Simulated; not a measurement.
# BN: a test of stability by relaxation, part 2 of 2

Aim: for BN, break the symmetry and see whether a relaxation comes back.

DFT PBE, scalar-relativistic, plane waves, PAW.

### Step 5. Relaxing from there

Contents of input.yaml:

```yaml
crystal:
  lattice:
    - [-2.5545800962, 0.0, 0.0]
    - [0.0, 0.0, -4.2245145363]
    - [1.0e-10, -4.4246625186, 0.0]
  atoms:
    - { symbol: B, position: [-0.0272296499, -0.0004094407, 0.3191400122] }
    - { symbol: B, position: [0.6906075496, 0.0044192464, 0.9326865808] }
    - { symbol: B, position: [0.4727703501, 0.4995905593, 0.1524733456] }
    - { symbol: B, position: [-0.0272296499, 0.4995905593, 0.6524733456] }
    - { symbol: "N", position: [-0.0272296499, 0.3742022689, 0.3191400122] }
    - { symbol: "N", position: [0.4727703501, 0.3742022689, 0.8191400122] }
    - { symbol: "N", position: [0.4727703501, 0.8742022689, 0.1524733456] }
    - { symbol: "N", position: [-0.0272296499, 0.8742022689, 0.6524733456] }
basis:
  ecutwfc: 420
kpoints:
  mp_grid: { grid: [8, 6, 6] }
hamiltonian:
  xc: pbe
scf:
  occupations: { method: gaussian, width: 0.05 }
output:
  forces: true
  stress: true
  eigenvalues: true
relax:
  adjacent_minimum: "off"
  f_tol: 0.01
  max_steps: 80
  cell: { stress_tol: 0.1 }
```

On the command line:

```sh
dft run input.yaml --threads 1 --pin off --max-ram 2560MiB --backend cpu --events-out ev --progress --plain --runs-dir out
```

What it wrote:

```text
Warning: RAYON_NUM_THREADS=1 ignored (pool sized by the plan → 1); use --threads N
Engine: dft, aarch64-unknown-linux-gnu
Pseudopotentials: kind: paw
Pseudopotential: B, paw, valence charge 3, recommended cutoff 420 eV (normal), B.paw
Pseudopotential: N, paw, valence charge 5, recommended cutoff 420 eV (normal), N.paw
Functional definition: PBE
  parameter kappa = 0.804
  parameter beta = 0.06672455060314922
  exchange = pbe_x(kappa = kappa, mu = beta*pi^2/3)
  correlation = pbe_c(beta = beta)
Crystal: 8 atoms, lattice volume = 47.750 Å³
Basis set: ecut = 420 eV, 937 PW (Γ), exchange–correlation on 36×60×60 points (8 copies of the dense FFT grid, shifted against one another)
Bands: 24, of which v1, the nominal top of the filled ones, is band 16 counted from 1 (15 counted from 0)
Symmetry: 1 space group operations
Space group: P1 (ITA 1), of the structure as read, at distance tolerance 3.6e-5 Å
k-points: 148 of 288 (time reversal used)
Non-local potential: B, projectors of the file, l = 0: 2, l = 1: 2, l = 2: 1
Non-local potential: N, projectors of the file, l = 0: 2, l = 1: 2, l = 2: 1
PAW form: soft (Blöchl's): semilocal exchange-correlation on the pseudo side does not see the compensation charge
PAW one-centre angular grid: B, 110 points (default); XC on 64 Gauss nodes
PAW one-centre angular grid: N, 110 points (default); XC on 64 Gauss nodes
Initial density: superposition of atomic densities (neutral atoms: chi_scale 0, normalization atom), corrected by the library's trained network
Initial wavefunctions: pseudopotential atomic-orbital guess
Functional: x = pbe(κ = 0.804, μ = 0.2195149727645171), c = pbe(β = 0.06672455060314922)
SCF iter   1: F=—  HF=-2163.913981 eV  |F-HF|=—  |Δ(HF+E_count)|=         —  Δρ=2.15e-2  dr2=2.10e-1  ethr=1.77e-3  ⟨swp⟩=6.1  Hψ=17275  notcnv=0  defer=79
preconditioner: auto → none  [insulator: Δε(μ)=1.134 eV  Ē_g=16.816 eV  σ=0.050 eV  W_gap=1.00  n_scr=10 (ndim 8)  ℏωp=30.4 eV  f_vac=0.000  D(μ)=0.00/eV (n_scr^D=0)  ε∞_Penn≈4.3]
SCF iter   2: F=—  HF=-2163.861869 eV  |F-HF|=—  |Δ(HF+E_count)|=   5.21e-2  Δρ=7.39e-3  dr2=1.12e-2  ethr=6.55e-4  ⟨swp⟩=2.0  Hψ=5607  notcnv=0  defer=387
SCF iter   3: F=—  HF=-2163.859613 eV  |F-HF|=—  |Δ(HF+E_count)|=   2.26e-3  Δρ=2.19e-3  dr2=6.87e-4  ethr=3.49e-5  ⟨swp⟩=2.9  Hψ=5290  notcnv=0  defer=387
SCF iter   4: F=—  HF=-2163.859651 eV  |F-HF|=—  |Δ(HF+E_count)|=   3.81e-5  Δρ=2.65e-4  dr2=1.05e-5  ethr=2.15e-6  ⟨swp⟩=2.9  Hψ=5310  notcnv=0  defer=387
SCF iter   5: F=—  HF=-2163.859660 eV  |F-HF|=—  |Δ(HF+E_count)|=   8.68e-6  Δρ=5.26e-5  dr2=9.18e-7  ethr=3.28e-8  ⟨swp⟩=2.2  Hψ=4931  notcnv=0  defer=387
SCF iter   6: F=-2163.859660 eV  HF=-2163.859660 eV  |F-HF|=3.77e-8  |Δ(HF+E_count)|=   3.78e-8  Δρ=1.16e-5  dr2=7.14e-8  ethr=3.13e-10  ⟨swp⟩=10.7  Hψ=18340  notcnv=0
SCF 1 converged in 6 iterations: F = -2163.859660 eV  dr2 = 7.14e-8
relax step   1: F+E_penalty+E_count = -2163.85965992 eV  Δ(F+E_penalty+E_count) = +0.000e0 eV  max|allowed force component| = 1.660e1 eV/Å  Δτ_max = 0.0000 Å  P = +19.625 GPa  Ω = 47.750 Å³  (6 SCF iters, dr2 threshold 1.00e-7 eV, accepted)
Crystal: 8 atoms, lattice volume = 49.208 Å³
Basis set: ecut = 420 eV, 965 PW (Γ), exchange–correlation on 36×60×60 points (8 copies of the dense FFT grid, shifted against one another)
Initial density: handed on by an earlier stage of this run
Initial wavefunctions: those handed on with the density
iter 1 solved again at ethr=1.09e-3 eV; its pass at ethr=3.10e-3 eV (dr2=3.50e-1 eV) is discarded
SCF iter   1: F=—  HF=-2166.532388 eV  |F-HF|=—  |Δ(HF+E_count)|=         —  Δρ=3.37e-2  dr2=3.52e-1  ethr=1.09e-3  ⟨swp⟩=1.4  Hψ=22369  notcnv=0
preconditioner: auto → none  [insulator: Δε(μ)=2.648 eV  Ē_g=16.735 eV  σ=0.050 eV  W_gap=1.00  n_scr=10 (ndim 8)  ℏωp=29.9 eV  f_vac=0.000  D(μ)=0.00/eV (n_scr^D=0)  ε∞_Penn≈4.2]
SCF iter   2: F=—  HF=-2166.442738 eV  |F-HF|=—  |Δ(HF+E_count)|=   8.97e-2  Δρ=1.30e-2  dr2=3.34e-2  ethr=1.09e-3  ⟨swp⟩=2.5  Hψ=6593  notcnv=0
SCF iter   3: F=—  HF=-2166.440749 eV  |F-HF|=—  |Δ(HF+E_count)|=   1.99e-3  Δρ=2.89e-3  dr2=1.53e-3  ethr=1.04e-4  ⟨swp⟩=2.6  Hψ=6992  notcnv=0
SCF iter   4: F=—  HF=-2166.441086 eV  |F-HF|=—  |Δ(HF+E_count)|=   3.37e-4  Δρ=6.11e-4  dr2=1.12e-4  ethr=4.78e-6  ⟨swp⟩=2.2  Hψ=4978  notcnv=0
SCF iter   5: F=—  HF=-2166.441099 eV  |F-HF|=—  |Δ(HF+E_count)|=   1.30e-5  Δρ=1.26e-4  dr2=3.33e-6  ethr=3.51e-7  ⟨swp⟩=2.0  Hψ=5034  notcnv=0
SCF iter   6: F=-2166.441101 eV  HF=-2166.441101 eV  |F-HF|=5.74e-8  |Δ(HF+E_count)|=   1.58e-6  Δρ=2.79e-5  dr2=1.58e-7  ethr=2.50e-9  ⟨swp⟩=6.1  Hψ=17768  notcnv=0
SCF 2 converged in 6 iterations: F = -2166.441101 eV  dr2 = 1.58e-7
relax step   2: F+E_penalty+E_count = -2166.44110065 eV  Δ(F+E_penalty+E_count) = -2.581e0 eV  max|allowed force component| = 7.906e0 eV/Å  Δτ_max = 0.1979 Å  P = +3.295 GPa  Ω = 49.208 Å³  energy of the carried Pulay correction = -9.431e-3 eV  (6 SCF iters, dr2 threshold 8.00e-7 eV, accepted)
Crystal: 8 atoms, lattice volume = 48.735 Å³
Basis set: ecut = 420 eV, 959 PW (Γ), exchange–correlation on 36×60×60 points (8 copies of the dense FFT grid, shifted against one another)
iter 1 solved again at ethr=3.70e-4 eV; its pass at ethr=3.10e-3 eV (dr2=1.18e-1 eV) is discarded
SCF iter   1: F=—  HF=-2167.825776 eV  |F-HF|=—  |Δ(HF+E_count)|=         —  Δρ=1.99e-2  dr2=1.19e-1  ethr=3.70e-4  ⟨swp⟩=1.8  Hψ=21758  notcnv=0
preconditioner: auto → none  [insulator: Δε(μ)=3.591 eV  Ē_g=17.031 eV  σ=0.050 eV  W_gap=1.00  n_scr=10 (ndim 8)  ℏωp=30.1 eV  f_vac=0.000  D(μ)=0.00/eV (n_scr^D=0)  ε∞_Penn≈4.1]
SCF iter   2: F=—  HF=-2167.801323 eV  |F-HF|=—  |Δ(HF+E_count)|=   2.45e-2  Δρ=9.76e-3  dr2=2.35e-2  ethr=3.70e-4  ⟨swp⟩=2.6  Hψ=6460  notcnv=0
SCF iter   3: F=—  HF=-2167.799789 eV  |F-HF|=—  |Δ(HF+E_count)|=   1.53e-3  Δρ=4.45e-3  dr2=6.41e-3  ethr=7.34e-5  ⟨swp⟩=2.3  Hψ=6899  notcnv=0  defer=207
SCF iter   4: F=—  HF=-2167.799039 eV  |F-HF|=—  |Δ(HF+E_count)|=   7.51e-4  Δρ=9.99e-4  dr2=2.11e-4  ethr=2.00e-5  ⟨swp⟩=2.4  Hψ=5372  notcnv=0  defer=207
SCF iter   5: F=—  HF=-2167.799116 eV  |F-HF|=—  |Δ(HF+E_count)|=   7.73e-5  Δρ=3.36e-4  dr2=3.99e-5  ethr=6.60e-7  ⟨swp⟩=2.1  Hψ=5073  notcnv=0  defer=207
SCF iter   6: F=—  HF=-2167.799117 eV  |F-HF|=—  |Δ(HF+E_count)|=   9.05e-7  Δρ=1.06e-4  dr2=3.20e-6  ethr=1.25e-7  ⟨swp⟩=2.1  Hψ=4932  notcnv=0  defer=207
SCF iter   7: F=-2167.799117 eV  HF=-2167.799117 eV  |F-HF|=8.04e-9  |Δ(HF+E_count)|=   5.90e-7  Δρ=3.05e-5  dr2=2.49e-7  ethr=2.50e-9  ⟨swp⟩=7.8  Hψ=18032  notcnv=0
SCF 3 converged in 7 iterations: F = -2167.799117 eV  dr2 = 2.49e-7
relax step   3: F+E_penalty+E_count = -2167.79911745 eV  Δ(F+E_penalty+E_count) = -1.358e0 eV  max|allowed force component| = 4.941e0 eV/Å  Δτ_max = 0.2000 Å  P = +0.414 GPa  Ω = 48.735 Å³  energy of the carried Pulay correction = -6.402e-3 eV  (7 SCF iters, dr2 threshold 8.00e-7 eV, accepted)
Crystal: 8 atoms, lattice volume = 48.198 Å³
Basis set: ecut = 420 eV, 947 PW (Γ), exchange–correlation on 36×60×60 points (8 copies of the dense FFT grid, shifted against one another)
iter 1 solved again at ethr=6.08e-4 eV; its pass at ethr=3.10e-3 eV (dr2=1.95e-1 eV) is discarded
SCF iter   1: F=—  HF=-2168.885691 eV  |F-HF|=—  |Δ(HF+E_count)|=         —  Δρ=2.42e-2  dr2=1.96e-1  ethr=6.08e-4  ⟨swp⟩=1.4  Hψ=22891  notcnv=0
preconditioner: auto → none  [insulator: Δε(μ)=4.998 eV  Ē_g=17.352 eV  σ=0.050 eV  W_gap=1.00  n_scr=10 (ndim 8)  ℏωp=30.3 eV  f_vac=0.000  D(μ)=0.00/eV (n_scr^D=0)  ε∞_Penn≈4.0]
SCF iter   2: F=—  HF=-2168.832754 eV  |F-HF|=—  |Δ(HF+E_count)|=   5.29e-2  Δρ=1.08e-2  dr2=3.00e-2  ethr=6.08e-4  ⟨swp⟩=2.4  Hψ=6411  notcnv=0  defer=1
SCF iter   3: F=—  HF=-2168.829165 eV  |F-HF|=—  |Δ(HF+E_count)|=   3.59e-3  Δρ=4.74e-3  dr2=6.87e-3  ethr=9.39e-5  ⟨swp⟩=2.1  Hψ=6450  notcnv=0  defer=33
SCF iter   4: F=—  HF=-2168.828302 eV  |F-HF|=—  |Δ(HF+E_count)|=   8.62e-4  Δρ=1.15e-3  dr2=2.48e-4  ethr=2.15e-5  ⟨swp⟩=2.2  Hψ=5282  notcnv=0  defer=33
SCF iter   5: F=—  HF=-2168.828419 eV  |F-HF|=—  |Δ(HF+E_count)|=   1.16e-4  Δρ=3.24e-4  dr2=4.48e-5  ethr=7.75e-7  ⟨swp⟩=2.1  Hψ=5321  notcnv=0  defer=33
SCF iter   6: F=—  HF=-2168.828414 eV  |F-HF|=—  |Δ(HF+E_count)|=   4.43e-6  Δρ=1.04e-4  dr2=3.62e-6  ethr=1.40e-7  ⟨swp⟩=2.1  Hψ=5146  notcnv=0  defer=33
SCF iter   7: F=-2168.828415 eV  HF=-2168.828415 eV  |F-HF|=8.28e-8  |Δ(HF+E_count)|=   2.96e-7  Δρ=3.64e-5  dr2=3.67e-7  ethr=2.50e-9  ⟨swp⟩=6.5  Hψ=16422  notcnv=0
SCF 4 converged in 7 iterations: F = -2168.828415 eV  dr2 = 3.67e-7
relax step   4: F+E_penalty+E_count = -2168.82841464 eV  Δ(F+E_penalty+E_count) = -1.029e0 eV  max|allowed force component| = 1.591e0 eV/Å  Δτ_max = 0.1950 Å  P = -2.650 GPa  Ω = 48.198 Å³  energy of the carried Pulay correction = -2.930e-3 eV  (7 SCF iters, dr2 threshold 8.00e-7 eV, accepted)
Crystal: 8 atoms, lattice volume = 47.702 Å³
iter 1 solved again at ethr=1.03e-4 eV; its pass at ethr=3.10e-3 eV (dr2=3.29e-2 eV) is discarded
SCF iter   1: F=—  HF=-2168.976211 eV  |F-HF|=—  |Δ(HF+E_count)|=         —  Δρ=1.05e-2  dr2=3.37e-2  ethr=1.03e-4  ⟨swp⟩=1.7  Hψ=21292  notcnv=0
preconditioner: auto → none  [insulator: Δε(μ)=5.319 eV  Ē_g=17.521 eV  σ=0.050 eV  W_gap=1.00  n_scr=10 (ndim 8)  ℏωp=30.4 eV  f_vac=0.000  D(μ)=0.00/eV (n_scr^D=0)  ε∞_Penn≈4.0]
SCF iter   2: F=—  HF=-2168.966159 eV  |F-HF|=—  |Δ(HF+E_count)|=   1.01e-2  Δρ=4.13e-3  dr2=3.89e-3  ethr=1.03e-4  ⟨swp⟩=2.8  Hψ=6654  notcnv=0
SCF iter   3: F=—  HF=-2168.965903 eV  |F-HF|=—  |Δ(HF+E_count)|=   2.56e-4  Δρ=1.46e-3  dr2=8.23e-4  ethr=1.21e-5  ⟨swp⟩=2.2  Hψ=5314  notcnv=0
SCF iter   4: F=—  HF=-2168.965746 eV  |F-HF|=—  |Δ(HF+E_count)|=   1.57e-4  Δρ=4.63e-4  dr2=5.27e-5  ethr=2.57e-6  ⟨swp⟩=2.1  Hψ=5257  notcnv=0
SCF iter   5: F=—  HF=-2168.965794 eV  |F-HF|=—  |Δ(HF+E_count)|=   4.80e-5  Δρ=1.27e-4  dr2=4.44e-6  ethr=1.65e-7  ⟨swp⟩=2.3  Hψ=5231  notcnv=0
SCF iter   6: F=-2168.965794 eV  HF=-2168.965794 eV  |F-HF|=3.08e-8  |Δ(HF+E_count)|=   6.71e-7  Δρ=3.66e-5  dr2=3.33e-7  ethr=2.50e-9  ⟨swp⟩=6.2  Hψ=16302  notcnv=0
SCF 5 converged in 6 iterations: F = -2168.965794 eV  dr2 = 3.33e-7
relax step   5: F+E_penalty+E_count = -2168.96579446 eV  Δ(F+E_penalty+E_count) = -1.374e-1 eV  max|allowed force component| = 2.791e-2 eV/Å  Δτ_max = 0.0769 Å  P = +0.382 GPa  Ω = 47.702 Å³  energy of the carried Pulay correction = +3.201e-4 eV  (6 SCF iters, dr2 threshold 8.00e-7 eV, accepted)
Crystal: 8 atoms, lattice volume = 47.746 Å³
iter 1 solved again at ethr=1.42e-7 eV; its pass at ethr=3.10e-3 eV (dr2=4.55e-5 eV) is discarded
SCF iter   1: F=—  HF=-2168.965654 eV  |F-HF|=—  |Δ(HF+E_count)|=         —  Δρ=3.59e-4  dr2=4.59e-5  ethr=1.42e-7  ⟨swp⟩=2.1  Hψ=18513  notcnv=0
preconditioner: auto → none  [insulator: Δε(μ)=5.300 eV  Ē_g=17.506 eV  σ=0.050 eV  W_gap=1.00  n_scr=10 (ndim 8)  ℏωp=30.4 eV  f_vac=0.000  D(μ)=0.00/eV (n_scr^D=0)  ε∞_Penn≈4.0]
SCF iter   2: F=—  HF=-2168.965680 eV  |F-HF|=—  |Δ(HF+E_count)|=   2.54e-5  Δρ=1.38e-4  dr2=5.52e-6  ethr=1.42e-7  ⟨swp⟩=2.0  Hψ=5247  notcnv=0
SCF iter   3: F=—  HF=-2168.965679 eV  |F-HF|=—  |Δ(HF+E_count)|=   7.99e-7  Δρ=5.53e-5  dr2=9.06e-7  ethr=2.50e-9  ⟨swp⟩=5.7  Hψ=15655  notcnv=0
SCF iter   4: F=-2168.965679 eV  HF=-2168.965679 eV  |F-HF|=6.87e-8  |Δ(HF+E_count)|=   2.90e-8  Δρ=1.62e-5  dr2=1.06e-7  ethr=2.50e-9  ⟨swp⟩=5.0  Hψ=14168  notcnv=0
SCF 6 converged in 4 iterations: F = -2168.965679 eV  dr2 = 1.06e-7
relax step   6: F+E_penalty+E_count = -2168.96567879 eV  Δ(F+E_penalty+E_count) = +1.157e-4 eV  max|allowed force component| = 3.758e-3 eV/Å  Δτ_max = 0.0012 Å  P = +0.012 GPa  Ω = 47.746 Å³  energy of the carried Pulay correction = +2.532e-5 eV  (4 SCF iters, dr2 threshold 8.00e-7 eV, accepted)
Initial wavefunctions: pseudopotential atomic-orbital guess (no wavefunctions were taken with the density)
iter 1 solved again at ethr=1.42e-8 eV; its pass at ethr=3.10e-3 eV (dr2=4.54e-6 eV) is discarded
SCF iter   1: F=—  HF=-2168.965633 eV  |F-HF|=—  |Δ(HF+E_count)|=         —  Δρ=1.64e-5  dr2=1.07e-7  ethr=1.42e-8  ⟨swp⟩=3.5  Hψ=27312  notcnv=0
preconditioner: auto → none  [insulator: Δε(μ)=5.302 eV  Ē_g=17.506 eV  σ=0.050 eV  W_gap=1.00  n_scr=10 (ndim 8)  ℏωp=30.4 eV  f_vac=0.000  D(μ)=0.00/eV (n_scr^D=0)  ε∞_Penn≈4.0]
SCF iter   2: F=—  HF=-2168.965672 eV  |F-HF|=—  |Δ(HF+E_count)|=   3.91e-5  Δρ=8.76e-6  dr2=3.14e-8  ethr=3.36e-10  ⟨swp⟩=2.0  Hψ=5920  notcnv=0
SCF iter   3: F=—  HF=-2168.965672 eV  |F-HF|=—  |Δ(HF+E_count)|=   5.88e-9  Δρ=4.14e-6  dr2=2.50e-9  ethr=9.82e-11  ⟨swp⟩=2.2  Hψ=5027  notcnv=0
SCF iter   4: F=-2168.965672 eV  HF=-2168.965672 eV  |F-HF|=4.05e-11  |Δ(HF+E_count)|=   2.47e-9  Δρ=6.55e-7  dr2=1.47e-10  ethr=1.00e-12  ⟨swp⟩=2.4  Hψ=13457  notcnv=0
SCF 7 converged in 4 iterations: F = -2168.965672 eV  dr2 = 1.47e-10
relax step   7: F+E_penalty+E_count = -2168.96567182 eV  Δ(F+E_penalty+E_count) = +6.963e-6 eV  max|allowed force component| = 3.766e-3 eV/Å  Δτ_max = 0.0000 Å  P = +0.016 GPa  Ω = 47.746 Å³  stress off target by 7.62e-2 GPa  SCF on the basis re-selected at this cell (its energy is not comparable with the rows above)  (4 SCF iters)
basis re-selected at this cell: Δ(F+E_penalty+E_count) = +6.963e-6 eV, ΔP = +0.005 GPa vs the last step (what re-selecting the basis moved, of the pressure what is left beyond the Pulay correction that the steps carried, after the strain that the cell walked since its last selection, with what the two solves' SCF thresholds leave and, on support functions, any second-order correction that the steps lacked; it is no measure of the basis error at this ecutwfc). This SCF's stress stands 7.62e-2 GPa from its target on what of the cell is left free (relax.cell.stress_tol is 1.00e-1 GPa) and its largest allowed force component is 3.77e-3 eV/Å (relax.f_tol is 1.00e-2 eV/Å): within both
SCF converged after 4 iterations
Free energy (F): -2168.965672 eV
Harris-Foulkes:  -2168.965672 eV  (|F-HF|=4.05e-11)
Internal energy: -2168.965672 eV  (E = F + TS)
E sigma→0 (E₀):  -2168.965672 eV
Fermi energy:    13.817536 eV
--- Per-component energies (eV) ---
  E_band       = 102.117613
  E_kinetic    = 740.316981
  E_local      = -709.086413  (includes V_loc(G=0)·N_el)
  E_nonlocal   = 226.086289
  E_hartree    = 199.301158
  E_xc         = -373.294610
  E_vxc        = -464.280359  (∫ρ·V_xc dr)
  E_paw        = -825.575747  (= ΣΔE_a)
  E_vpaw       = -89.521645  (= ΣTr[D̂ρ^β])
  E_aug_tail   = 0.000406  (compensation charges beyond the density's cutoff)
  E_ewald      = -1426.713735
  E_smearing   = -0.000000  (= −TS)
  E_closure    = -0.000000  (closes the sum)
  Σ components = -2168.965672   (vs F -2168.965672, Δ=0.00e0)
--- Forces (eV/Å), atoms counted from 1 ---
  atom   1  B     -0.00039196    -0.00100868     0.00270807
  atom   2  B      0.00059595     0.00164177     0.00148842
  atom   3  B     -0.00202849     0.00004659     0.00376560
  atom   4  B     -0.00053307    -0.00043298     0.00079661
  atom   5  N      0.00089198     0.00210290    -0.00228482
  atom   6  N      0.00059032    -0.00160471    -0.00200871
  atom   7  N      0.00167868     0.00023099    -0.00110251
  atom   8  N     -0.00080437    -0.00097621    -0.00336542
  max |Σ_I F_I| component: 2.75e-6 eV/Å
--- Stress (GPa, compression-positive) ---
        0.034676       0.014520      -0.031857
        0.014520       0.058900      -0.023150
       -0.031857      -0.023150      -0.044432
  P = ⅓ Tr σ = 0.0164 GPa (0.164 kbar)
--- Band table (eV; the first three rows and the last of 148) ---
  k-point 0: bands = ["-9.1211", "-5.0729", "-5.0126", "-3.7970", "0.3463", "1.7494", "3.4256", "4.3160", "6.2319", "6.8092", "9.0644", "9.0651", "9.0734", "10.9049", "11.1661", "11.1668", "17.8554", "19.1160", "19.5121", "19.5126", "19.7216", "20.5670", "21.7379", "21.7755"]
  k-point 1: bands = ["-8.9712", "-5.7658", "-4.8980", "-3.5289", "0.4950", "1.9607", "3.5429", "4.2732", "6.3707", "7.4489", "8.3770", "8.7854", "9.1922", "10.5940", "10.7590", "11.0102", "17.9156", "19.2555", "19.3634", "19.8114", "19.9811", "21.0561", "21.7210", "22.2698"]
  k-point 2: bands = ["-8.5262", "-6.8451", "-4.5703", "-3.6275", "0.9356", "2.5689", "3.0285", "5.6754", "6.7249", "6.7738", "8.1289", "8.5627", "9.1866", "9.5313", "10.3131", "10.5824", "18.1095", "18.8466", "19.9902", "20.3553", "20.5219", "21.6015", "21.9314", "22.5248"]
  k-point 147: bands = ["-4.3336", "-4.3330", "-4.3328", "-4.3320", "1.2318", "1.2321", "1.2324", "1.2330", "7.4373", "7.4375", "7.4384", "7.4385", "7.6289", "7.6297", "7.6305", "7.6315", "17.7316", "17.7326", "17.7334", "17.7338", "21.1472", "21.1485", "21.1500", "21.1505"]
--- Relaxed structure (6 steps of the walk, 6 accepted, 1 SCFs on fresh bases) ---
  F+E_penalty+E_count = -2168.96567182 eV   max|allowed force component| = 3.766e-3 eV/Å   (the final SCF, on the basis selected at the relaxed cell)
  cell:  # Å, volume = 47.7465 Å³
    - [-2.5544408069799345, 4.663141612338756e-5, -0.0001255320302107166]
    - [-0.00020759258524924502, -0.00014662357340644423, -4.224765030291619]
    - [8.07680819487289e-5, -4.424284360839694, -0.00015357026801525464]
  atoms:
    - { symbol: B, position: [6.642379870078244e-6, 0.00021072801671458464, 0.3333276755143904] }
    - { symbol: B, position: [0.5000087487496795, 0.00018853971941026727, 0.8333377944821614] }
    - { symbol: B, position: [0.4999700451659312, 0.5002169609875787, 0.16666889575033494] }
    - { symbol: B, position: [-1.1682705859113375e-5, 0.5001843558940436, 0.6666639663388316] }
    - { symbol: N, position: [2.1700633008811024e-6, 0.3748053267153934, 0.3333412189013188] }
    - { symbol: N, position: [0.5000040040219838, 0.3747949139303063, 0.8333263875406016] }
    - { symbol: N, position: [0.5000246810561699, 0.8748127216579579, 0.16667030304336364] }
    - { symbol: N, position: [-4.608431076733724e-6, 0.8747864529785953, 0.6666637582289975] }
```

Wall time 2.5 min (1 thread of Arm Neoverse V2, shared host); peak memory 0.44 GiB.

Relaxation path:

| step | energy from step 1 (eV/cell) | largest force component (eV/Å) | pressure (GPa) | volume (Å³) |
| --- | --- | --- | --- | --- |
| 1 | 0.0000 | 16.6011 | 19.63 | 47.75 |
| 2 | -2.5814 | 7.9056 | 3.29 | 49.21 |
| 3 | -3.9395 | 4.9406 | 0.41 | 48.73 |
| 4 | -4.9688 | 1.5914 | -2.65 | 48.20 |
| 5 | -5.1061 | 0.0279 | 0.38 | 47.70 |
| 6 | -5.1060 | 0.0038 | 0.01 | 47.75 |
| 7 | -5.1060 | 0.0038 | 0.02 | 47.75 |

Step 1 is the start. Step 7 repeats the geometry before it on a plane-wave basis chosen anew for that cell, so its energy need not be comparable with the rows above.

|  | before | after | change |
| --- | --- | --- | --- |
| a (Å) | 2.555 | 2.554 | 0.0 % |
| b (Å) | 4.225 | 4.225 | 0.0 % |
| c (Å) | 4.425 | 4.424 | 0.0 % |
| volume (Å³/atom) | 5.97 | 5.97 | 0.0 % |
| shortest distance (Å) | 1.248 | 1.567 | +25.5 % |
| space group (0.01 Å) | P1 | P6_3mc | changed |

### Step 6. What came out

This closing draws on all 2 parts. Changes of volume or cell count from the first structure of part 1.

```
                                 quantity                                        value
                  cost of the disturbance                               638.2 meV/atom
end of the relaxation, from the reference                                -0.0 meV/atom
                        final space group  P6_3mc (tolerance 0.05 Å; reference P6_3mc)
                            volume change                                      -0.01 %
```

In words: It comes back to the reference (within 1.5 meV/atom), so the structure resists this disturbance. Where forces pass 15 eV/Å atoms stand far too close, the PAW spheres overlap strongly and those numbers are rough.
